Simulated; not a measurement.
# HfB2W3: a trial structure relaxed, part 3 of 3

The task: take a trial cell of HfB2W3 to zero force and stress.

DFT PBE, scalar-relativistic, plane waves, PAW. The steps go on from the part before.

## (4) Full relaxation

The end of the coarse run is made exact in the group found at a tolerance of 0.06 Å and reduced to its primitive cell.

input.yaml reads:

```yaml
crystal:
  lattice:
    - [4.1051700864, 0.0, 0.0]
    - [-2.0525850432, 3.5551815817, 0.0]
    - [0.0, 0.0, 5.8674561023]
  atoms:
    - { symbol: Hf, position: [0.0, 0.0, 0.0] }
    - { symbol: B, position: [0.6666666667, 0.3333333333, 0.2636324288] }
    - { symbol: B, position: [0.3333333333, 0.6666666667, 0.7363675712] }
    - { symbol: W, position: [0.0, 0.0, 0.5] }
    - { symbol: W, position: [0.6666666667, 0.3333333333, 0.6729838717] }
    - { symbol: W, position: [0.3333333333, 0.6666666667, 0.3270161283] }
basis:
  ecutwfc: 420
kpoints:
  mp_grid: { grid: [12, 12, 6] }
hamiltonian:
  xc: pbe
scf:
  occupations: { method: gaussian, width: 0.1 }
output:
  forces: true
  stress: true
  eigenvalues: true
  write_density: true
  write_potential: true
  elf: true
  volumetric_format: npy
relax:
  adjacent_minimum: "off"
  f_tol: 0.01
  max_steps: 80
  cell: { stress_tol: 0.05 }
```

Run with:

```bash
$ dft run input.yaml --threads 1 --pin off --max-ram 2560MiB --backend cpu --events-out ev --progress --plain --runs-dir out
```

The program printed:

```text
Warning: RAYON_NUM_THREADS=1 ignored (pool sized by the plan → 1); use --threads N
Engine: dft, x86_64-unknown-linux-gnu
Pseudopotentials: kind: paw
Pseudopotential: Hf, paw, valence charge 26, recommended cutoff 420 eV (normal), Hf.paw
Pseudopotential: B, paw, valence charge 3, recommended cutoff 420 eV (normal), B.paw
Pseudopotential: W, paw, valence charge 14, recommended cutoff 420 eV (normal), W.paw
Functional definition: PBE
  parameter kappa = 0.804
  parameter beta = 0.06672455060314922
  exchange = pbe_x(kappa = kappa, mu = beta*pi^2/3)
  correlation = pbe_c(beta = beta)
Crystal: 6 atoms, lattice volume = 85.633 Å³
Basis set: ecut = 420 eV, 1651 PW (Γ), exchange–correlation on 60×60×80 points (8 copies of the dense FFT grid, shifted against one another)
Bands: 45, of which v1, the nominal top of the filled ones, is band 37 counted from 1 (36 counted from 0)
Symmetry: 12 space group operations
Space group: P-3m1 (ITA 164), of the structure as read, at distance tolerance 4.4e-5 Å
k-points: 100 of 864
Non-local potential: Hf, projectors of the file, l = 0: 3, l = 1: 2, l = 2: 2, l = 3: 3
Non-local potential: B, projectors of the file, l = 0: 2, l = 1: 2, l = 2: 1
Non-local potential: W, projectors of the file, l = 0: 3, l = 1: 2, l = 2: 2, l = 3: 1
PAW form: soft (Blöchl's): semilocal exchange-correlation on the pseudo side does not see the compensation charge
PAW one-centre angular grid: Hf, 590 points (default); XC on 64 Gauss nodes
PAW one-centre angular grid: B, 110 points (default); XC on 64 Gauss nodes
PAW one-centre angular grid: W, 590 points (default); XC on 64 Gauss nodes
Initial density: superposition of atomic densities (neutral atoms: chi_scale 0, normalization atom), corrected by the library's trained network
Initial wavefunctions: pseudopotential atomic-orbital guess
Functional: x = pbe(κ = 0.804, μ = 0.2195149727645171), c = pbe(β = 0.06672455060314922)
SCF iter   1: F=—  HF=-47185.598703 eV  |F-HF|=—  |Δ(HF+E_count)|=         —  Δρ=5.76e-3  dr2=4.69e-2  ethr=1.77e-3  ⟨swp⟩=4.8  Hψ=17322  notcnv=0
preconditioner: auto → Kerker (q_TF=auto, 2.663 Å⁻¹)  [metal: Δε(μ)=0.001 eV  Ē_g=8.584 eV  σ=0.100 eV  W_gap=0.01  n_scr=22 (ndim 8)  ℏωp=26.0 eV  f_vac=0.000  D(μ)=4.23/eV (n_scr^D=34)]
SCF iter   2: F=—  HF=-47185.595026 eV  |F-HF|=—  |Δ(HF+E_count)|=   3.68e-3  Δρ=3.41e-3  dr2=1.67e-2  ethr=6.33e-5  ⟨swp⟩=1.0  Hψ=5300  notcnv=0  defer=2
SCF iter   3: F=—  HF=-47185.593329 eV  |F-HF|=—  |Δ(HF+E_count)|=   1.70e-3  Δρ=6.01e-4  dr2=7.27e-4  ethr=2.26e-5  ⟨swp⟩=2.0  Hψ=6428  notcnv=0  defer=2
SCF iter   4: F=—  HF=-47185.592897 eV  |F-HF|=—  |Δ(HF+E_count)|=   4.32e-4  Δρ=4.11e-4  dr2=2.21e-4  ethr=9.82e-7  ⟨swp⟩=2.0  Hψ=7729  notcnv=0  defer=2
SCF iter   5: F=—  HF=-47185.592855 eV  |F-HF|=—  |Δ(HF+E_count)|=   4.24e-5  Δρ=1.01e-4  dr2=1.02e-5  ethr=2.99e-7  ⟨swp⟩=2.0  Hψ=5619  notcnv=0  defer=2
SCF iter   6: F=—  HF=-47185.592841 eV  |F-HF|=—  |Δ(HF+E_count)|=   1.43e-5  Δρ=2.86e-5  dr2=1.37e-6  ethr=1.38e-8  ⟨swp⟩=2.0  Hψ=7773  notcnv=0  defer=2
SCF iter   7: F=-47185.592840 eV  HF=-47185.592840 eV  |F-HF|=4.27e-8  |Δ(HF+E_count)|=   2.78e-7  Δρ=8.13e-6  dr2=6.65e-8  ethr=1.35e-10  ⟨swp⟩=12.0  Hψ=33551  notcnv=0
SCF 1 converged in 7 iterations: F = -47185.592840 eV  dr2 = 6.65e-8
relax step   1: F+E_penalty+E_count = -47185.59284018 eV  Δ(F+E_penalty+E_count) = +0.000e0 eV  max|allowed force component| = 1.485e-2 eV/Å  Δτ_max = 0.0000 Å  P = +0.002 GPa  Ω = 85.633 Å³  (7 SCF iters, dr2 threshold 1.00e-7 eV, accepted)
Crystal: 6 atoms, lattice volume = 85.467 Å³
Initial density: handed on by an earlier stage of this run
Initial wavefunctions: those handed on with the density
iter 1 solved again at ethr=1.03e-6 eV; its pass at ethr=3.10e-3 eV (dr2=7.66e-4 eV) is discarded
SCF iter   1: F=—  HF=-47185.593062 eV  |F-HF|=—  |Δ(HF+E_count)|=         —  Δρ=6.00e-4  dr2=7.51e-4  ethr=1.03e-6  ⟨swp⟩=2.0  Hψ=19428  notcnv=0
preconditioner: auto → Kerker (q_TF=auto, 2.664 Å⁻¹)  [metal: Δε(μ)=0.007 eV  Ē_g=8.543 eV  σ=0.100 eV  W_gap=0.04  n_scr=22 (ndim 8)  ℏωp=26.0 eV  f_vac=0.000  D(μ)=4.12/eV (n_scr^D=34)]
SCF iter   2: F=—  HF=-47185.592967 eV  |F-HF|=—  |Δ(HF+E_count)|=   9.44e-5  Δρ=3.41e-4  dr2=2.45e-4  ethr=1.01e-6  ⟨swp⟩=1.8  Hψ=4618  notcnv=0
SCF iter   3: F=—  HF=-47185.592917 eV  |F-HF|=—  |Δ(HF+E_count)|=   5.00e-5  Δρ=7.68e-5  dr2=1.10e-5  ethr=3.32e-7  ⟨swp⟩=2.0  Hψ=6598  notcnv=0
SCF iter   4: F=—  HF=-47185.592902 eV  |F-HF|=—  |Δ(HF+E_count)|=   1.53e-5  Δρ=4.24e-5  dr2=1.97e-6  ethr=1.49e-8  ⟨swp⟩=2.0  Hψ=7896  notcnv=0
SCF iter   5: F=—  HF=-47185.592902 eV  |F-HF|=—  |Δ(HF+E_count)|=   1.08e-7  Δρ=1.38e-5  dr2=2.61e-7  ethr=2.67e-9  ⟨swp⟩=2.0  Hψ=7910  notcnv=0
SCF iter   6: F=-47185.592902 eV  HF=-47185.592902 eV  |F-HF|=4.73e-10  |Δ(HF+E_count)|=   5.28e-8  Δρ=1.98e-6  dr2=3.91e-9  ethr=1.86e-11  ⟨swp⟩=7.2  Hψ=29130  notcnv=0
SCF 2 converged in 6 iterations: F = -47185.592902 eV  dr2 = 3.91e-9
relax step   2: F+E_penalty+E_count = -47185.59290188 eV  Δ(F+E_penalty+E_count) = -6.170e-5 eV  max|allowed force component| = 1.880e-2 eV/Å  Δτ_max = 0.0041 Å  P = +0.178 GPa  Ω = 85.467 Å³  energy of the carried Pulay correction = +1.097e-4 eV  (6 SCF iters, dr2 threshold 1.38e-8 eV, rejected (line search))
Crystal: 6 atoms, lattice volume = 85.595 Å³
iter 1 solved again at ethr=3.31e-7 eV; its pass at ethr=3.10e-3 eV (dr2=2.45e-4 eV) is discarded
SCF iter   1: F=—  HF=-47185.592996 eV  |F-HF|=—  |Δ(HF+E_count)|=         —  Δρ=3.27e-4  dr2=2.43e-4  ethr=3.31e-7  ⟨swp⟩=2.0  Hψ=19424  notcnv=0
preconditioner: auto → Kerker (q_TF=auto, 2.663 Å⁻¹)  [metal: Δε(μ)=0.004 eV  Ē_g=8.536 eV  σ=0.100 eV  W_gap=0.02  n_scr=22 (ndim 8)  ℏωp=26.0 eV  f_vac=0.000  D(μ)=4.16/eV (n_scr^D=34)]
SCF iter   2: F=—  HF=-47185.592970 eV  |F-HF|=—  |Δ(HF+E_count)|=   2.58e-5  Δρ=1.85e-4  dr2=7.83e-5  ethr=3.28e-7  ⟨swp⟩=1.8  Hψ=4629  notcnv=0
SCF iter   3: F=—  HF=-47185.592942 eV  |F-HF|=—  |Δ(HF+E_count)|=   2.87e-5  Δρ=4.71e-5  dr2=4.00e-6  ethr=1.06e-7  ⟨swp⟩=2.0  Hψ=6598  notcnv=0
SCF iter   4: F=—  HF=-47185.592937 eV  |F-HF|=—  |Δ(HF+E_count)|=   5.11e-6  Δρ=2.38e-5  dr2=6.36e-7  ethr=5.41e-9  ⟨swp⟩=2.0  Hψ=7898  notcnv=0
SCF iter   5: F=—  HF=-47185.592937 eV  |F-HF|=—  |Δ(HF+E_count)|=   1.74e-8  Δρ=8.58e-6  dr2=1.04e-7  ethr=8.59e-10  ⟨swp⟩=2.0  Hψ=7912  notcnv=0
SCF iter   6: F=—  HF=-47185.592936 eV  |F-HF|=—  |Δ(HF+E_count)|=   2.04e-8  Δρ=1.19e-6  dr2=1.58e-9  ethr=1.41e-10  ⟨swp⟩=2.0  Hψ=5554  notcnv=0
SCF iter   7: F=—  HF=-47185.592936 eV  |F-HF|=—  |Δ(HF+E_count)|=  9.17e-10  Δρ=4.63e-7  dr2=1.85e-10  ethr=2.13e-12  ⟨swp⟩=2.0  Hψ=7907  notcnv=0
SCF iter   8: F=-47185.592936 eV  HF=-47185.592936 eV  |F-HF|=2.91e-11  |Δ(HF+E_count)|=  1.24e-10  Δρ=1.41e-7  dr2=4.03e-11  ethr=1.00e-12  ⟨swp⟩=6.1  Hψ=21432  notcnv=0
SCF 3 converged in 8 iterations: F = -47185.592936 eV  dr2 = 4.03e-11
relax step   3: F+E_penalty+E_count = -47185.59293648 eV  Δ(F+E_penalty+E_count) = -9.630e-5 eV  max|allowed force component| = 2.884e-3 eV/Å  Δτ_max = 0.0026 Å  P = -0.038 GPa  Ω = 85.595 Å³  energy of the carried Pulay correction = +2.512e-5 eV  (8 SCF iters, accepted)
Initial wavefunctions: pseudopotential atomic-orbital guess (no wavefunctions were taken with the density)
iter 1 solved again at ethr=2.84e-8 eV; its pass at ethr=3.10e-3 eV (dr2=2.10e-5 eV) is discarded
SCF iter   1: F=—  HF=-47185.592924 eV  |F-HF|=—  |Δ(HF+E_count)|=         —  Δρ=2.53e-6  dr2=8.07e-10  ethr=2.84e-8  ⟨swp⟩=3.4  Hψ=30418  notcnv=0
eigensolver tolerance schedule: the retry pair's looser diagonalisation over-reported the residual by 26018.71 of it (diagonalisation noise at 0.31 of the residual, at the tolerance the schedule requests for it); recorded, not acted on — ethr = c·dr2/N_el stays at c = 1.0e-1
preconditioner: auto → Kerker (q_TF=auto, 2.663 Å⁻¹)  [metal: Δε(μ)=0.006 eV  Ē_g=8.539 eV  σ=0.100 eV  W_gap=0.03  n_scr=22 (ndim 8)  ℏωp=26.0 eV  f_vac=0.000  D(μ)=4.16/eV (n_scr^D=34)]
SCF iter   2: F=—  HF=-47185.592912 eV  |F-HF|=—  |Δ(HF+E_count)|=   1.11e-5  Δρ=1.42e-6  dr2=2.25e-10  ethr=1.09e-12  ⟨swp⟩=4.0  Hψ=11518  notcnv=0
iter 3 did not close the SCF: its close was put off for the readings that it lacked (scf_convergence_deferred on its scf_iter line)
SCF iter   3: F=-47185.592912 eV  HF=-47185.592912 eV  |F-HF|=8.73e-11  |Δ(HF+E_count)|=  4.51e-10  Δρ=6.59e-7  dr2=4.88e-11  ethr=1.00e-12  ⟨swp⟩=2.0  Hψ=5200  notcnv=0
iter 4 did not close the SCF: its close was put off for the readings that it lacked (scf_convergence_deferred on its scf_iter line)
SCF iter   4: F=-47185.592912 eV  HF=-47185.592912 eV  |F-HF|=1.46e-11  |Δ(HF+E_count)|=  9.46e-11  Δρ=6.19e-8  dr2=2.35e-12  ethr=1.00e-12  ⟨swp⟩=1.0  Hψ=4500  notcnv=0
iter 5 did not close the SCF: its close was put off for the readings that it lacked (scf_convergence_deferred on its scf_iter line)
SCF iter   5: F=-47185.592912 eV  HF=-47185.592912 eV  |F-HF|=0.00e0  |Δ(HF+E_count)|=  7.28e-12  Δρ=2.62e-8  dr2=4.69e-13  ethr=1.00e-12  ⟨swp⟩=1.0  Hψ=4500  notcnv=0
iter 6 did not close the SCF: its close was put off for the readings that it lacked (scf_convergence_deferred on its scf_iter line)
SCF iter   6: F=-47185.592912 eV  HF=-47185.592912 eV  |F-HF|=0.00e0  |Δ(HF+E_count)|=    0.00e0  Δρ=1.16e-8  dr2=1.21e-13  ethr=1.00e-12  ⟨swp⟩=1.0  Hψ=4500  notcnv=0
SCF iter   7: F=-47185.592912 eV  HF=-47185.592912 eV  |F-HF|=0.00e0  |Δ(HF+E_count)|=  7.28e-12  Δρ=4.19e-9  dr2=1.52e-14  ethr=1.00e-12  ⟨swp⟩=3.9  Hψ=15776  notcnv=0
SCF 4 converged in 7 iterations: F = -47185.592912 eV  dr2 = 1.52e-14
relax step   4: F+E_penalty+E_count = -47185.59291248 eV  Δ(F+E_penalty+E_count) = +2.400e-5 eV  max|allowed force component| = 2.890e-3 eV/Å  Δτ_max = 0.0000 Å  P = -0.038 GPa  Ω = 85.595 Å³  stress off target by 4.68e-2 GPa  SCF on the basis re-selected at this cell (its energy is not comparable with the rows above)  (7 SCF iters)
basis re-selected at this cell: Δ(F+E_penalty+E_count) = +2.400e-5 eV, ΔP = -0.000 GPa vs the last step (what re-selecting the basis moved, of the pressure what is left beyond the Pulay correction that the steps carried, after the strain that the cell walked since its last selection, with what the two solves' SCF thresholds leave and, on support functions, any second-order correction that the steps lacked; it is no measure of the basis error at this ecutwfc). This SCF's stress stands 4.68e-2 GPa from its target on what of the cell is left free (relax.cell.stress_tol is 5.00e-2 GPa) and its largest allowed force component is 2.89e-3 eV/Å (relax.f_tol is 1.00e-2 eV/Å): within both
SCF converged after 7 iterations
Free energy (F): -47185.592912 eV
Harris-Foulkes:  -47185.592912 eV  (|F-HF|=0.00e0)
Internal energy: -47185.572122 eV  (E = F + TS)
E sigma→0 (E₀):  -47185.582517 eV
Entropy (-TS):   -0.020790 eV (-3.465 meV/atom)
Fermi energy:    19.478575 eV
--- Per-component energies (eV) ---
  E_band       = -278.405357
  E_kinetic    = 1867.707810
  E_local      = -7885.884868  (includes V_loc(G=0)·N_el)
  E_nonlocal   = -1217.506008
  E_hartree    = 3484.866572
  E_xc         = -1163.247174
  E_vxc        = -1056.684118  (∫ρ·V_xc dr)
  E_paw        = -32772.070581  (= ΣΔE_a)
  E_vpaw       = 1044.228854  (= ΣTr[D̂ρ^β])
  E_aug_tail   = -0.000170  (compensation charges beyond the density's cutoff)
  E_ewald      = -9499.437702
  E_smearing   = -0.020790  (= −TS)
  E_closure    = 0.000000  (closes the sum)
  Σ components = -47185.592912   (vs F -47185.592912, Δ=0.00e0)
--- Forces (eV/Å), atoms counted from 1 ---
  atom   1  Hf     0.00000000    -0.00000000     0.00000000
  atom   2  B      0.00000000     0.00000000    -0.00000481
  atom   3  B     -0.00000000    -0.00000000     0.00000481
  atom   4  W     -0.00000000    -0.00000000     0.00000000
  atom   5  W      0.00000000     0.00000000    -0.00289015
  atom   6  W     -0.00000000    -0.00000000     0.00289015
  max |Σ_I F_I| component: 2.31e-18 eV/Å
--- Stress (GPa, compression-positive) ---
       -0.046835      -0.000000       0.000000
       -0.000000      -0.046835      -0.000000
       -0.000000      -0.000000      -0.020560
  P = ⅓ Tr σ = -0.0381 GPa (-0.381 kbar)
--- Band table (eV; the first three rows and the last of 100) ---
  k-point 0: bands = ["-54.7331", "-54.3836", "-54.3479", "-42.5049", "-19.4728", "-19.4728", "-19.0432", "-18.8522", "-18.7736", "-18.7736", "-18.6798", "-18.2646", "-18.2646", "-11.1580", "-11.1580", "-11.1537", "7.4736", "7.4943", "7.5118", "7.5118", "7.5223", "7.5252", "7.5252", "8.5370", "11.5616", "13.6501", "13.6501", "14.3587", "15.7173", "15.7173", "15.7987", "15.7987", "16.0228", "18.0928", "18.2056", "18.2056", "20.2781", "20.2781", "20.8300", "21.9711", "21.9711", "22.3157", "22.7748", "22.9222", "22.9222"]
  k-point 1: bands = ["-54.7330", "-54.3837", "-54.3479", "-42.5049", "-19.4727", "-19.4727", "-19.0417", "-18.8520", "-18.7737", "-18.7737", "-18.6794", "-18.2646", "-18.2646", "-11.1604", "-11.1581", "-11.1581", "7.4735", "7.4943", "7.5117", "7.5117", "7.5213", "7.5249", "7.5249", "8.6606", "11.3588", "13.7058", "13.7058", "14.3671", "15.4973", "15.4973", "15.9496", "15.9496", "16.0576", "18.2445", "18.2445", "18.3264", "20.1829", "20.1829", "20.6310", "22.1715", "22.1715", "22.2238", "22.7697", "22.7697", "23.1042"]
  k-point 2: bands = ["-54.7330", "-54.3837", "-54.3478", "-42.5050", "-19.4725", "-19.4725", "-19.0388", "-18.8516", "-18.7738", "-18.7738", "-18.6785", "-18.2646", "-18.2646", "-11.1738", "-11.1583", "-11.1583", "7.4734", "7.4943", "7.5115", "7.5115", "7.5193", "7.5242", "7.5242", "8.9737", "10.8896", "13.8320", "13.8320", "14.3924", "15.2536", "15.2536", "16.0457", "16.0457", "16.1699", "18.2502", "18.2502", "18.8616", "20.2680", "20.2680", "20.5290", "21.1639", "21.9742", "21.9742", "22.6586", "22.6586", "23.7036"]
  k-point 99: bands = ["-54.6812", "-54.3923", "-54.3923", "-42.5041", "-19.5874", "-19.5874", "-19.3238", "-18.7973", "-18.6932", "-18.6932", "-18.3372", "-18.2930", "-18.2930", "-11.1853", "-11.1853", "-11.1715", "7.4818", "7.4859", "7.5115", "7.5115", "7.5220", "7.5228", "7.5228", "11.4803", "11.4803", "14.0080", "14.0080", "14.5384", "15.1858", "15.7118", "15.7118", "15.9363", "17.2439", "17.2439", "18.0358", "18.4393", "18.4759", "18.4759", "20.8024", "20.8024", "21.4080", "21.4604", "22.5323", "22.5323", "23.2748"]
--- Relaxed structure (3 steps of the walk, 2 accepted, 1 SCFs on fresh bases) ---
  F+E_penalty+E_count = -47185.59291248 eV   max|allowed force component| = 2.890e-3 eV/Å   (the final SCF, on the basis selected at the relaxed cell)
  cell:  # Å, volume = 85.5953 Å³
    - [4.106345491291333, 0.0, 2.3916416824043468e-34]
    - [-2.0531727456456665, 3.5561995121739853, 2.3658848603340848e-33]
    - [0.0, 4.443837398966883e-33, 5.861493715244497]
  atoms:
    - { symbol: Hf, position: [3.5186056311560245e-35, 0.0, 0.0] }
    - { symbol: B, position: [0.6666666666666666, 0.3333333333333333, 0.2631861124987618] }
    - { symbol: B, position: [0.3333333333333333, 0.6666666666666666, 0.736813887501238] }
    - { symbol: W, position: [1.17286854371868e-35, 8.552847072295026e-50, 0.49999999999999994] }
    - { symbol: W, position: [0.6666666666666666, 0.3333333333333333, 0.6732181558015329] }
    - { symbol: W, position: [0.3333333333333333, 0.6666666666666666, 0.3267818441984669] }
```

Wall time 96 s (1 thread of Intel Xeon at 2.70GHz, shared host); peak memory 0.62 GiB.

Step by step:

| step | E - E(step 1) (eV/cell) | largest force component (eV/Å) | pressure (GPa) | volume (Å³) |
| --- | --- | --- | --- | --- |
| 1 | 0.0000 | 0.0148 | 0.00 | 85.63 |
| 2 | -0.0001 | 0.0188 | 0.18 | 85.47 |
| 3 | -0.0001 | 0.0029 | -0.04 | 85.60 |
| 4 | -0.0001 | 0.0029 | -0.04 | 85.60 |

Step 1 is the start. Step 4 repeats the geometry before it on a plane-wave basis chosen anew for that cell, so its energy need not be comparable with the rows above. Step 2 was tried and not accepted.

|  | before | after | change |
| --- | --- | --- | --- |
| a (Å) | 4.105 | 4.106 | 0.0 % |
| b (Å) | 4.105 | 4.106 | 0.0 % |
| c (Å) | 5.867 | 5.861 | -0.1 % |
| volume (Å³/atom) | 14.27 | 14.27 | 0.0 % |
| shortest distance (Å) | 2.399 | 2.400 | 0.0 % |
| space group (0.01 Å) | P-3m1 | P-3m1 | same |

Forces and stress were held to the start's 12 operations: a distortion of lower symmetry was not tested.

Density in a lattice plane of the grid's cell (edges 4.11 and 5.86 Å, at 0.000 of the third edge), which holds Hf and W.

Ten even steps from '0' (0.12 e/Å³) to '9' (35.44 e/Å³):
```
6520000000000025
2100000000000001
0000000000000000
0000000000000000
0000000000000000
0000000000000000
0000000000000000
1000000000000000
1110000000000011
0110000000000011
1110000000000011
1000000000000000
0000000000000000
0000000000000000
0000000000000000
0000000000000000
0000000000000000
2100000000000001
6520000000000025
9730000000000037
```
Columns run along the first of these edges and rows up along the second, over one cell in 16 and 20 even steps from the bottom left corner. Atoms in the plane (fractional): Hf at (0.00, 0.00), W at (0.00, 0.50).

ELF in the same plane.

Values, 12 rows by 8 columns:
```
0.81 0.68 0.16 0.30 0.43 0.30 0.16 0.68
0.24 0.17 0.27 0.48 0.51 0.48 0.27 0.17
0.24 0.32 0.45 0.40 0.38 0.40 0.45 0.32
0.32 0.23 0.36 0.30 0.24 0.30 0.36 0.23
0.65 0.60 0.25 0.34 0.25 0.34 0.25 0.60
0.00 0.66 0.29 0.41 0.36 0.41 0.29 0.66
0.65 0.60 0.25 0.34 0.25 0.34 0.25 0.60
0.32 0.23 0.36 0.30 0.24 0.30 0.36 0.23
0.24 0.32 0.45 0.40 0.38 0.40 0.45 0.32
0.24 0.17 0.27 0.48 0.51 0.48 0.27 0.17
0.81 0.68 0.16 0.30 0.43 0.30 0.16 0.68
0.75 0.82 0.23 0.16 0.29 0.16 0.23 0.82
```
Columns run along the first of these edges and rows up along the second, over one cell in 8 and 12 even steps from the bottom left corner. Atoms in the plane (fractional): Hf at (0.00, 0.00), W at (0.00, 0.50).

Both are smooth fields of the valence electrons: close to the nuclei they are not physical.

Outside the cores ELF peaks at 0.74 beside B, off the lines to its neighbours, 0.8 Å from B; 0.64 in the shell around B, 0.8 Å from B; 0.49 between the atoms, 1.6 Å from W.

## (5) Summary of results

What follows sums up all 3 parts. Changes of volume or cell count from the first structure of part 1.

| quantity | value |
| --- | --- |
| symmetry at the end (tolerance 0.05 Å) | space group P-3m1 (No. 164) |
| conventional cell | a = 4.106 Å, b = 4.106 Å, c = 5.861 Å, α = 90.00°, β = 90.00°, γ = 120.00° |
| volume | 14.27 Å³/atom |
| energy over the elements | +0.35 eV/atom |
| gap on the mesh | none (metal) |

**Reading.** The space group P-3m1 (No. 164) is kept, and the volume per atom shrinks by 12.2 % from the first guess. With a positive formation energy it can't be a ground state. No finished test with a distortion of lower symmetry is shown, so the end may be a saddle point. Spin-orbit coupling is left out for Hf, W.
